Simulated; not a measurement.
# CH6Ge (singlet): one geometry, many settings at a displaced geometry (v2)

Aim: run CH6Ge (singlet) at one geometry under a spread of methods and options, and see what each costs and gives.

Program: an electronic-structure code, Gaussian basis. Level of theory: the settings change from run to run. These are calculated values, not measurements.

9 further runs of the same task are left out: 5 that didn't finish, 4 set aside as unsound or not needed. Runs told in other sessions of the task aren't counted.

## (1) The system

The geometry is a PBE0/def2-TZVP stationary point (not a proven minimum) with its atoms shifted at random (size 0.100 Å). No spin-orbit coupling is included. The filled d shell of Ge may be among the frozen orbitals whatever the setting's name suggests.

8 atoms, charge 0, spin multiplicity 1.

Atoms are counted from 1 here; the program's logs count them from 0.

Bond lengths: Ge1–C2 1.789 Å, Ge1–H3 1.551 Å, Ge1–H4 1.597 Å, Ge1–H5 1.691 Å, C2–H6 1.250 Å, C2–H7 1.025 Å, C2–H8 1.106 Å. Angles: C2–Ge1–H3 113.5°, C2–Ge1–H4 109.7°, C2–Ge1–H5 112.9°, H3–Ge1–H4 108.6°, H3–Ge1–H5 106.9°, H4–Ge1–H5 104.7°, Ge1–C2–H6 116.7°, Ge1–C2–H7 115.2°, Ge1–C2–H8 115.6°, H6–C2–H7 101.5°, H6–C2–H8 101.6°, H7–C2–H8 104.1°.

## (2) BCCD on RHF/cc-pVDZ

in.yaml

```yaml
crystal:
  periodic: [false, false, false]
  atoms:
    - {symbol: Ge, position_ang: [-0.292732, 0.001271, -0.000480]}
    - {symbol: C, position_ang: [1.495693, 0.018265, 0.010303]}
    - {symbol: H, position_ang: [-0.925016, 1.417312, 0.009222]}
    - {symbol: H, position_ang: [-0.831821, -0.806903, 1.267562]}
    - {symbol: H, position_ang: [-0.935963, -0.815537, -1.333767]}
    - {symbol: H, position_ang: [2.068540, -1.089520, -0.068037]}
    - {symbol: H, position_ang: [1.924079, 0.411401, 0.854331]}
    - {symbol: H, position_ang: [1.973942, 0.573972, -0.817527]}
basis:
  gaussian: {orbitals: cc-pVDZ}
magnetization: {spin_polarized: false}
correlation: {method: bccd, electrons: outside_noble_gas}
```

Launch:

```console
$ dft run in.yaml --threads 1 --pin off --events-out ev --progress --plain --max-ram 2393MiB
```

Standard output:

```text
Functional definition: HF
  name "HF"
  cite "Fock, Z. Phys. 61, 126 (1930) doi:10.1007/BF01340294"
  parent pbe
  exchange = exact_x
  correlation = 0
714 factors; integrals over basis functions are off by at most 1.4e-3 eV
mean field evaluation 1: about -57595.7205 eV, gradient 2.0e1 eV
mean field evaluation 2: about -57595.7234 eV, gradient 2.0e1 eV
mean field evaluation 4: about -57596.9684 eV, gradient 2.0e0 eV
mean field evaluation 8: about -57596.9854 eV, gradient 2.6e-4 eV
mean field evaluation 16: about -57596.9851 eV, gradient 2.3e-1 eV
mean field -57596.98539252 eV, -2116.6501725362 hartree, gradient 1.3e-6 eV, S^2 0.000000; 0 other end points of the search recorded, 0 dependent functions left out
15 core orbitals not correlated: weight in the atoms' cores, before any rotation towards them, 0.998 or more for the frozen orbitals, at most 0.001 for the correlated occupied ones
reference -57596.98539252 eV, -2116.6501725362 hartree; 7, 7 occupied and 49, 49 virtual orbitals, 714 factors
second order -7.00269331 eV of doubles, -0.00000000 eV of singles
cycle   1  -7.84027015 eV  change   -8.4e-1 eV  update   6.6e-2
cycle   2  -8.13433918 eV  change   -2.9e-1 eV  update   2.2e-2
cycle   3  -8.15571005 eV  change   -2.1e-2 eV  update   6.0e-3
cycle   4  -8.15504464 eV  change    6.7e-4 eV  update   1.9e-3
cycle   5  -8.15442075 eV  change    6.2e-4 eV  update   4.8e-4
cycle   6  -8.15435218 eV  change    6.9e-5 eV  update   1.4e-4
cycle   7  -8.15434315 eV  change    9.0e-6 eV  update   3.5e-5
cycle   8  -8.15435029 eV  change   -7.1e-6 eV  update   9.2e-6
Total energy: -57605.13974281 eV, -2116.9498393820 hartree
```

It took 1.7 s on 1 thread of AMD EPYC 7B13, shared host.

From the report: correlation -8.1544 eV; largest double amplitude 0.04.

## (3) BCCD(T) on RHF/STO-3G

in.yaml: that of step 2 with these lines changed.

```diff
@@ -12,4 +12,6 @@
 basis:
-  gaussian: {orbitals: cc-pVDZ}
+  gaussian: {orbitals: STO-3G, point_charges: [{charge: 1.00, position_ang: [5.008, -0.130, 0.707]}]}
 magnetization: {spin_polarized: false}
-correlation: {method: bccd, electrons: outside_noble_gas}
+correlation: {method: bccd_t, electrons: valence}
+scf: {lower_state_search: off}
+output: {forces: true}
```

Same command.

Standard output (excerpt; [...] marks lines left out):

```text
Functional definition: HF
  name "HF"
  cite "Fock, Z. Phys. 61, 126 (1930) doi:10.1007/BF01340294"
  parent pbe
[...]
331 factors; integrals over basis functions are off by at most 3.2e-5 eV
[...]
mean field -56942.97182232 eV, -2092.6156171376 hartree, gradient 6.8e-6 eV, S^2 0.000000; 0 other end points of the search recorded, 0 dependent functions left out
10 core orbitals not correlated: weight in the atoms' cores, before any rotation towards them, 1.000 or more for the frozen orbitals, at most 0.000 for the correlated occupied ones
reference -56942.97182232 eV, -2092.6156171376 hartree; 12, 12 occupied and 7, 7 virtual orbitals, 331 factors
second order -2.75874614 eV of doubles, -0.00000000 eV of singles
cycle   1  -3.46950599 eV  change   -7.1e-1 eV  update   6.8e-2
[...]
cycle   8  -3.86683805 eV  change   -4.5e-7 eV  update   1.6e-5
perturbative correction -0.02727435 eV, -0.0010023137 hartree
[...]
Total energy: -56946.86593471 eV, -2092.7587231284 hartree
Atom 0 at    -0.292732     0.001271    -0.000480 Å, force    -5.378294    -1.597814    -0.723669 eV/Å
Atom 1 at     1.495693     0.018265     0.010303 Å, force     3.501846    -4.691111    -3.480544 eV/Å
Atom 2 at    -0.925016     1.417312     0.009222 Å, force     0.853738    -1.369833     0.026552 eV/Å
Atom 3 at    -0.831821    -0.806903     1.267562 Å, force     0.806763     1.159679    -1.613253 eV/Å
Atom 4 at    -0.935963    -0.815537    -1.333767 Å, force     1.383961     1.537529     2.353866 eV/Å
Atom 5 at     2.068540    -1.089520    -0.068037 Å, force    -2.194688     3.005459     0.150253 eV/Å
Atom 6 at     1.924079     0.411401     0.854331 Å, force     1.345313     1.763802     3.637458 eV/Å
Atom 7 at     1.973942     0.573972    -0.817527 Å, force    -0.256722     0.196256    -0.334316 eV/Å
Dipole moment:    -0.057281     0.053750    -0.013260 e Å
Checks for a lower state left out: starts, cluster_reference, orbital_swaps, neighbouring_geometries, increment
```

Run time: 0.67 s. Hardware: 1 thread of AMD EPYC 7B13, shared host.

From the report: correlation -3.8941 eV; largest double amplitude 0.08.

## (4) CISD/6-31G*

in.yaml: that of step 3 with these lines changed.

```diff
@@ -12,6 +12,3 @@
 basis:
-  gaussian: {orbitals: STO-3G, point_charges: [{charge: 1.00, position_ang: [5.008, -0.130, 0.707]}]}
-magnetization: {spin_polarized: false}
-correlation: {method: bccd_t, electrons: valence}
-scf: {lower_state_search: off}
-output: {forces: true}
+  gaussian: {orbitals: "6-31G*"}
+correlation: {active_space: {ras: {orbitals: [7, 0, 40], electrons: 14, max_holes: 2, max_particles: 2}, fixed_orbitals: true}}
```

Launched as before.

Standard output:

```text
Functional definition: HF
  name "HF"
  cite "Fock, Z. Phys. 61, 126 (1930) doi:10.1007/BF01340294"
  parent pbe
  exchange = exact_x
  correlation = 0
644 factors; integrals over basis functions are off by at most 7.3e-4 eV
mean field evaluation 1: about -57588.6855 eV, gradient 1.9e1 eV
mean field evaluation 2: about -57588.6857 eV, gradient 1.9e1 eV
mean field evaluation 4: about -57589.7639 eV, gradient 2.0e0 eV
mean field evaluation 8: about -57589.7783 eV, gradient 1.6e-2 eV
mean field -57589.77829875 eV, -2116.3853167252 hartree, gradient 2.3e-6 eV, S^2 0.000000; 0 other end points of the search recorded, 0 dependent functions left out
reference -57589.77829875 eV, -2116.3853167252 hartree; 22, 22 occupied and 40, 40 virtual orbitals, 644 factors
state -57596.14746661 eV, -2116.6193793269 hartree
Total energy: -57596.14746661 eV, -2116.6193793269 hartree
```

Wall time 2.5 s (1 thread of AMD EPYC 7B13, shared host).

From the report: 111,721 determinants.

## (5) MP2 on UHF/6-31G

in.yaml: that of step 4 with these lines changed.

```diff
@@ -12,3 +12,4 @@
 basis:
-  gaussian: {orbitals: "6-31G*"}
-correlation: {active_space: {ras: {orbitals: [7, 0, 40], electrons: 14, max_holes: 2, max_particles: 2}, fixed_orbitals: true}}
+  gaussian: {orbitals: 6-31G, fitting: {mean_field: def2-universal-jkfit}}
+magnetization: {spin_polarized: true, initial_magnetization: 0}
+correlation: {method: mp2, electrons: valence}
```

Same command.

Standard output:

```text
Functional definition: HF
  name "HF"
  cite "Fock, Z. Phys. 61, 126 (1930) doi:10.1007/BF01340294"
  parent pbe
  exchange = exact_x
  correlation = 0
449 factors; integrals over basis functions are off by at most 1.1e-1 eV
mean field evaluation 1: about -57586.8590 eV, gradient 1.3e1 eV
mean field evaluation 2: about -57587.6716 eV, gradient 4.8e0 eV
mean field evaluation 4: about -57587.7976 eV, gradient 1.5e-1 eV
mean field -57587.79775594 eV, -2116.3125331194 hartree, gradient 2.9e-6 eV, S^2 0.000000; 0 other end points of the search recorded, 0 dependent functions left out
10 core orbitals not correlated: weight in the atoms' cores, before any rotation towards them, 1.000 or more for the frozen orbitals, at most 0.000 for the correlated occupied ones
reference -57587.79775594 eV, -2116.3125331194 hartree; 12, 12 occupied and 28, 28 virtual orbitals, 449 factors
second order -8.52070594 eV of doubles, -0.00000000 eV of singles
Total energy: -57596.31846187 eV, -2116.6256632870 hartree
```

Wall time 0.45 s (1 thread of AMD EPYC 7B13, shared host).

From the report: ⟨S²⟩ of the determinant 0.000 (pure singlet: 0.00).

## (6) CCSD(T)/def2-SVP

in.yaml: that of step 5 with these lines changed.

```diff
@@ -12,4 +12,6 @@
 basis:
-  gaussian: {orbitals: 6-31G, fitting: {mean_field: def2-universal-jkfit}}
-magnetization: {spin_polarized: true, initial_magnetization: 0}
-correlation: {method: mp2, electrons: valence}
+  gaussian: {orbitals: def2-SVP}
+magnetization: {spin_polarized: false}
+hamiltonian: {xc: {name: PBE0}, pseudopotentials: {relativity: none}}
+correlation: {method: ccsd_t, electrons: outside_noble_gas, diis_vectors: 4}
+output: {forces: true}
```

The command is unchanged.

Standard output (excerpt; [...] marks lines left out):

```text
Functional definition: PBE0
  name "PBE0"
  cite "Adamo & Barone, J. Chem. Phys. 110, 6158 (1999) doi:10.1063/1.478522"
  cite "Perdew, Burke & Ernzerhof, Phys. Rev. Lett. 77, 3865 (1996) doi:10.1103/PhysRevLett.77.3865"
  parent pbe
[...]
771 factors; integrals over basis functions are off by at most 1.2e-3 eV
[...]
mean field -57635.55993168 eV, -2118.0677607036 hartree, gradient 5.8e-6 eV, S^2 0.000000; 0 other end points of the search recorded, 0 dependent functions left out
15 core orbitals not correlated: weight in the atoms' cores, before any rotation towards them, 0.998 or more for the frozen orbitals, at most 0.001 for the correlated occupied ones
reference -57589.48972143 eV, -2116.3747117044 hartree; 7, 7 occupied and 54, 54 virtual orbitals, 771 factors
second order -7.21399727 eV of doubles, -0.21990928 eV of singles
cycle   1  -8.08111400 eV  change   -6.6e-1 eV  update   6.2e-2
[...]
cycle   9  -8.37717009 eV  change   -1.3e-5 eV  update   3.4e-6
perturbative correction -0.21725596 eV, -0.0079840092 hartree
[...]
Total energy: -57598.08414748 eV, -2116.6905510363 hartree
Atom 0 at    -0.292732     0.001271    -0.000480 Å, force    -5.284521    -1.551910    -0.732304 eV/Å
Atom 1 at     1.495693     0.018265     0.010303 Å, force     5.384361    -3.741127    -2.997644 eV/Å
Atom 2 at    -0.925016     1.417312     0.009222 Å, force     0.107599    -0.085752     0.013706 eV/Å
Atom 3 at    -0.831821    -0.806903     1.267562 Å, force     0.201431     0.462682    -0.580850 eV/Å
Atom 4 at    -0.935963    -0.815537    -1.333767 Å, force     0.742086     0.918680     1.355408 eV/Å
Atom 5 at     2.068540    -1.089520    -0.068037 Å, force    -1.872583     2.593511     0.151156 eV/Å
Atom 6 at     1.924079     0.411401     0.854331 Å, force     1.044794     1.371601     2.906616 eV/Å
Atom 7 at     1.973942     0.573972    -0.817527 Å, force    -0.323167     0.032314    -0.116089 eV/Å
Dipole moment:     0.275361     0.076249     0.027979 e Å
```

It took 8 s on 1 thread of AMD EPYC 7B13, shared host; peak memory 0.25 GiB.

From the report: correlation -8.5944 eV; T1 0.013; largest double amplitude 0.05. The orbitals are Kohn-Sham ones, so correlation energy and T1 don't compare with those on Hartree-Fock orbitals.

## (7) HF/STO-3G

in.yaml: that of step 6 with these lines changed.

```diff
@@ -12,6 +12,5 @@
 basis:
-  gaussian: {orbitals: def2-SVP}
-magnetization: {spin_polarized: false}
-hamiltonian: {xc: {name: PBE0}, pseudopotentials: {relativity: none}}
-correlation: {method: ccsd_t, electrons: outside_noble_gas, diis_vectors: 4}
-output: {forces: true}
+  gaussian: {orbitals: STO-3G}
+magnetization: {spin_polarized: true, initial_magnetization: 0}
+hamiltonian: {xc: hf, pseudopotentials: {relativity: none}}
+output: {forces: true, orbitals: {seedname: orbitals}}
```

The command is unchanged.

Standard output (excerpt; [...] marks lines left out):

```text
Functional definition: HF
  name "HF"
  cite "Fock, Z. Phys. 61, 126 (1930) doi:10.1007/BF01340294"
  parent pbe
[...]
331 factors; integrals over basis functions are off by at most 3.2e-5 eV
[...]
mean field -56942.92288364 eV, -2092.6138186745 hartree, gradient 2.1e-5 eV, S^2 0.000000; 0 other end points of the search recorded, 0 dependent functions left out
[...]
reference -56942.92288364 eV, -2092.6138186745 hartree; 22, 22 occupied and 7, 7 virtual orbitals, 331 factors
Total energy: -56942.92288364 eV, -2092.6138186745 hartree
Atom 0 at    -0.292732     0.001271    -0.000480 Å, force    -5.720357    -1.842712    -0.789461 eV/Å
Atom 1 at     1.495693     0.018265     0.010303 Å, force     4.970846    -5.097280    -3.702156 eV/Å
Atom 2 at    -0.925016     1.417312     0.009222 Å, force     1.024857    -1.956156     0.018580 eV/Å
Atom 3 at    -0.831821    -0.806903     1.267562 Å, force     0.950936     1.541042    -2.179637 eV/Å
Atom 4 at    -0.935963    -0.815537    -1.333767 Å, force     1.654458     1.980445     3.035275 eV/Å
Atom 5 at     2.068540    -1.089520    -0.068037 Å, force    -2.958432     4.370781     0.269585 eV/Å
Atom 6 at     1.924079     0.411401     0.854331 Å, force     0.883465     1.372796     2.765756 eV/Å
Atom 7 at     1.973942     0.573972    -0.817527 Å, force    -0.805773    -0.368916     0.582058 eV/Å
Dipole moment:     0.083742     0.050968     0.008101 e Å
```

It took 0.36 s on 1 thread of AMD EPYC 7B13, shared host.

From the report: ⟨S²⟩ of the determinant 0.000 (pure singlet: 0.00).

## (8) CCSD(T) on RHF/cc-pVDZ

in.yaml: that of step 7 with these lines changed.

```diff
@@ -12,5 +12,5 @@
 basis:
-  gaussian: {orbitals: STO-3G}
-magnetization: {spin_polarized: true, initial_magnetization: 0}
-hamiltonian: {xc: hf, pseudopotentials: {relativity: none}}
-output: {forces: true, orbitals: {seedname: orbitals}}
+  gaussian: {orbitals: cc-pVDZ}
+magnetization: {spin_polarized: false}
+correlation: {method: ccsd_t, electrons: outside_noble_gas}
+scf: {lower_state_search: off}
```

The command is unchanged.

Standard output (excerpt; [...] marks lines left out):

```text
Functional definition: HF
  name "HF"
  cite "Fock, Z. Phys. 61, 126 (1930) doi:10.1007/BF01340294"
  parent pbe
[...]
714 factors; integrals over basis functions are off by at most 1.4e-3 eV
[...]
mean field -57596.98539252 eV, -2116.6501725362 hartree, gradient 1.3e-6 eV, S^2 0.000000; 0 other end points of the search recorded, 0 dependent functions left out
15 core orbitals not correlated: weight in the atoms' cores, before any rotation towards them, 0.998 or more for the frozen orbitals, at most 0.001 for the correlated occupied ones
reference -57596.98539252 eV, -2116.6501725362 hartree; 7, 7 occupied and 49, 49 virtual orbitals, 714 factors
second order -7.00269331 eV of doubles, -0.00000000 eV of singles
cycle   1  -7.83181097 eV  change   -8.3e-1 eV  update   6.6e-2
[...]
cycle   8  -8.16030956 eV  change   -2.8e-6 eV  update   7.8e-6
perturbative correction -0.19617984 eV, -0.0072094762 hartree
Total energy: -57605.34188192 eV, -2116.9572678575 hartree
Checks for a lower state left out: stability, starts, cluster_reference, orbital_swaps, neighbouring_geometries, increment
```

It took 1.7 s on 1 thread of AMD EPYC 7B13, shared host.

From the report: correlation -8.3565 eV; T1 0.009; largest double amplitude 0.04.

## (9) CCSDT(Q)/STO-3G

in.yaml: that of step 8 with these lines changed.

```diff
@@ -12,5 +12,5 @@
 basis:
-  gaussian: {orbitals: cc-pVDZ}
+  gaussian: {orbitals: STO-3G}
 magnetization: {spin_polarized: false}
-correlation: {method: ccsd_t, electrons: outside_noble_gas}
-scf: {lower_state_search: off}
+hamiltonian: {xc: {name: PBE}}
+correlation: {method: ccsdt_q, electrons: all}
```

The command is unchanged.

Standard output (excerpt; [...] marks lines left out):

```text
Functional definition: PBE
  name "PBE"
  cite "Perdew, Burke & Ernzerhof, Phys. Rev. Lett. 77, 3865 (1996) doi:10.1103/PhysRevLett.77.3865"
  parent pbe
[...]
439 factors; integrals over basis functions are off by at most 4.5e-8 eV
[...]
mean field -56975.67170409 eV, -2093.8173156280 hartree, gradient 1.9e-6 eV, S^2 0.000000; 0 other end points of the search recorded, 0 dependent functions left out
reference -56941.49376218 eV, -2092.5612994296 hartree; 22, 22 occupied and 7, 7 virtual orbitals, 439 factors
second order -3.16365942 eV of doubles, -1.17301872 eV of singles
cycle   1  -4.76635593 eV  change   -4.9e-1 eV  update   8.4e-2
[...]
cycle  12  -5.37893631 eV  change   -3.1e-6 eV  update   2.9e-6
perturbative correction -0.00474773 eV, -0.0001744759 hartree
Total energy: -56946.87744623 eV, -2092.7591461690 hartree
```

It took 10 s on 1 thread of AMD EPYC 7B13, shared host; peak memory 0.26 GiB.

From the report: correlation -5.3837 eV; T1 0.024; largest double amplitude 0.10. The orbitals are Kohn-Sham ones, so correlation energy and T1 don't compare with those on Hartree-Fock orbitals.

## (10) BCCD on RHF/def2-mTZVP

in.yaml: that of step 9 with these lines changed.

```diff
@@ -12,5 +12,6 @@
 basis:
-  gaussian: {orbitals: STO-3G}
+  gaussian: {orbitals: def2-mTZVP, point_charges: [{charge: 0.50, position_ang: [6.378, -0.576, 0.347]}]}
 magnetization: {spin_polarized: false}
-hamiltonian: {xc: {name: PBE}}
-correlation: {method: ccsdt_q, electrons: all}
+correlation: {method: bccd, electrons: outside_noble_gas}
+accuracy: high
+output: {forces: true}
```

Launched as before.

Standard output (excerpt; [...] marks lines left out):

```text
Functional definition: HF
  name "HF"
  cite "Fock, Z. Phys. 61, 126 (1930) doi:10.1007/BF01340294"
  parent pbe
[...]
1492 factors; integrals over basis functions are off by at most 4.8e-9 eV
[...]
mean field -57597.86940547 eV, -2116.6826594131 hartree, gradient 8.2e-8 eV, S^2 0.000000; 0 other end points of the search recorded, 0 dependent functions left out
15 core orbitals not correlated: weight in the atoms' cores, before any rotation towards them, 0.998 or more for the frozen orbitals, at most 0.001 for the correlated occupied ones
reference -57597.86940547 eV, -2116.6826594131 hartree; 7, 7 occupied and 51, 51 virtual orbitals, 1492 factors
second order -6.18858881 eV of doubles, -0.00000000 eV of singles
cycle   1  -6.86544461 eV  change   -6.8e-1 eV  update   7.3e-2
[...]
cycle  19  -7.20901534 eV  change   8.1e-10 eV  update  6.1e-10
[...]
Total energy: -57605.07842081 eV, -2116.9475858402 hartree
Atom 0 at    -0.292732     0.001271    -0.000480 Å, force    -5.306402    -1.553479    -0.751011 eV/Å
Atom 1 at     1.495693     0.018265     0.010303 Å, force     5.838207    -3.305358    -2.705169 eV/Å
Atom 2 at    -0.925016     1.417312     0.009222 Å, force     0.107185     0.052123     0.015130 eV/Å
Atom 3 at    -0.831821    -0.806903     1.267562 Å, force     0.205225     0.383642    -0.460198 eV/Å
Atom 4 at    -0.935963    -0.815537    -1.333767 Å, force     0.731243     0.842798     1.238480 eV/Å
Atom 5 at     2.068540    -1.089520    -0.068037 Å, force    -1.888445     2.558676     0.137306 eV/Å
Atom 6 at     1.924079     0.411401     0.854331 Å, force     0.779367     1.148817     2.430806 eV/Å
Atom 7 at     1.973942     0.573972    -0.817527 Å, force    -0.469592    -0.124902     0.095438 eV/Å
Dipole moment:     0.168018     0.089766     0.023955 e Å
```

It took 14 s on 1 thread of AMD EPYC 7B13, shared host; peak memory 0.46 GiB.

From the report: correlation -7.2090 eV; largest double amplitude 0.04.

## (11) The runs in one table

Where basis and cores are those of an earlier RCCSDT(Q)/cc-pVDZ run (-57605.3747 eV), and the records show the same count of frozen orbitals and kind of state, the miss against it is given; a blank cell means that this couldn't be shown.

```
                                         level         correlated  functions  energy (eV)  from RCCSDT(Q) (meV)    time
                           BCCD on RHF/cc-pVDZ  outside noble gas         71  -57605.1397                 235.0   1.7 s
 BCCD(T) on RHF/STO-3G (beside a point charge)            valence         29  -56946.8659                        0.67 s
                                   CISD/6-31G*  outside noble gas         62  -57596.1475                         2.5 s
                              MP2 on UHF/6-31G            valence         50  -57596.3185                        0.45 s
           CCSD(T)/def2-SVP (on PBE0 orbitals)  outside noble gas         76  -57598.0841                           8 s
                                     HF/STO-3G                            29  -56942.9229                        0.36 s
                        CCSD(T) on RHF/cc-pVDZ  outside noble gas         71  -57605.3419                  32.8   1.7 s
             CCSDT(Q)/STO-3G (on PBE orbitals)                all         29  -56946.8774                          10 s
BCCD on RHF/def2-mTZVP (beside a point charge)  outside noble gas         73  -57605.0784                          14 s
```

## (12) Results

| quantity | value |
| --- | --- |
| runs | 9 |
| quickest | HF/STO-3G, 0.36 s |
| slowest | BCCD on RHF/def2-mTZVP (beside a point charge), 14 s |

**Reading.** Total energies in different bases, with other cores or another treatment of relativity can't be set against each other. «valence» and «outside noble gas» are the program's key words; the logs give how many orbitals each freezes, and for Ga to Kr the 3d shell needn't follow the word's plain sense. BCCD on RHF/def2-mTZVP (beside a point charge) took 39 times as long as HF/STO-3G; the jobs differ in more than the method. Among the correlated runs with a miss given, it spans +33 to +235 meV.
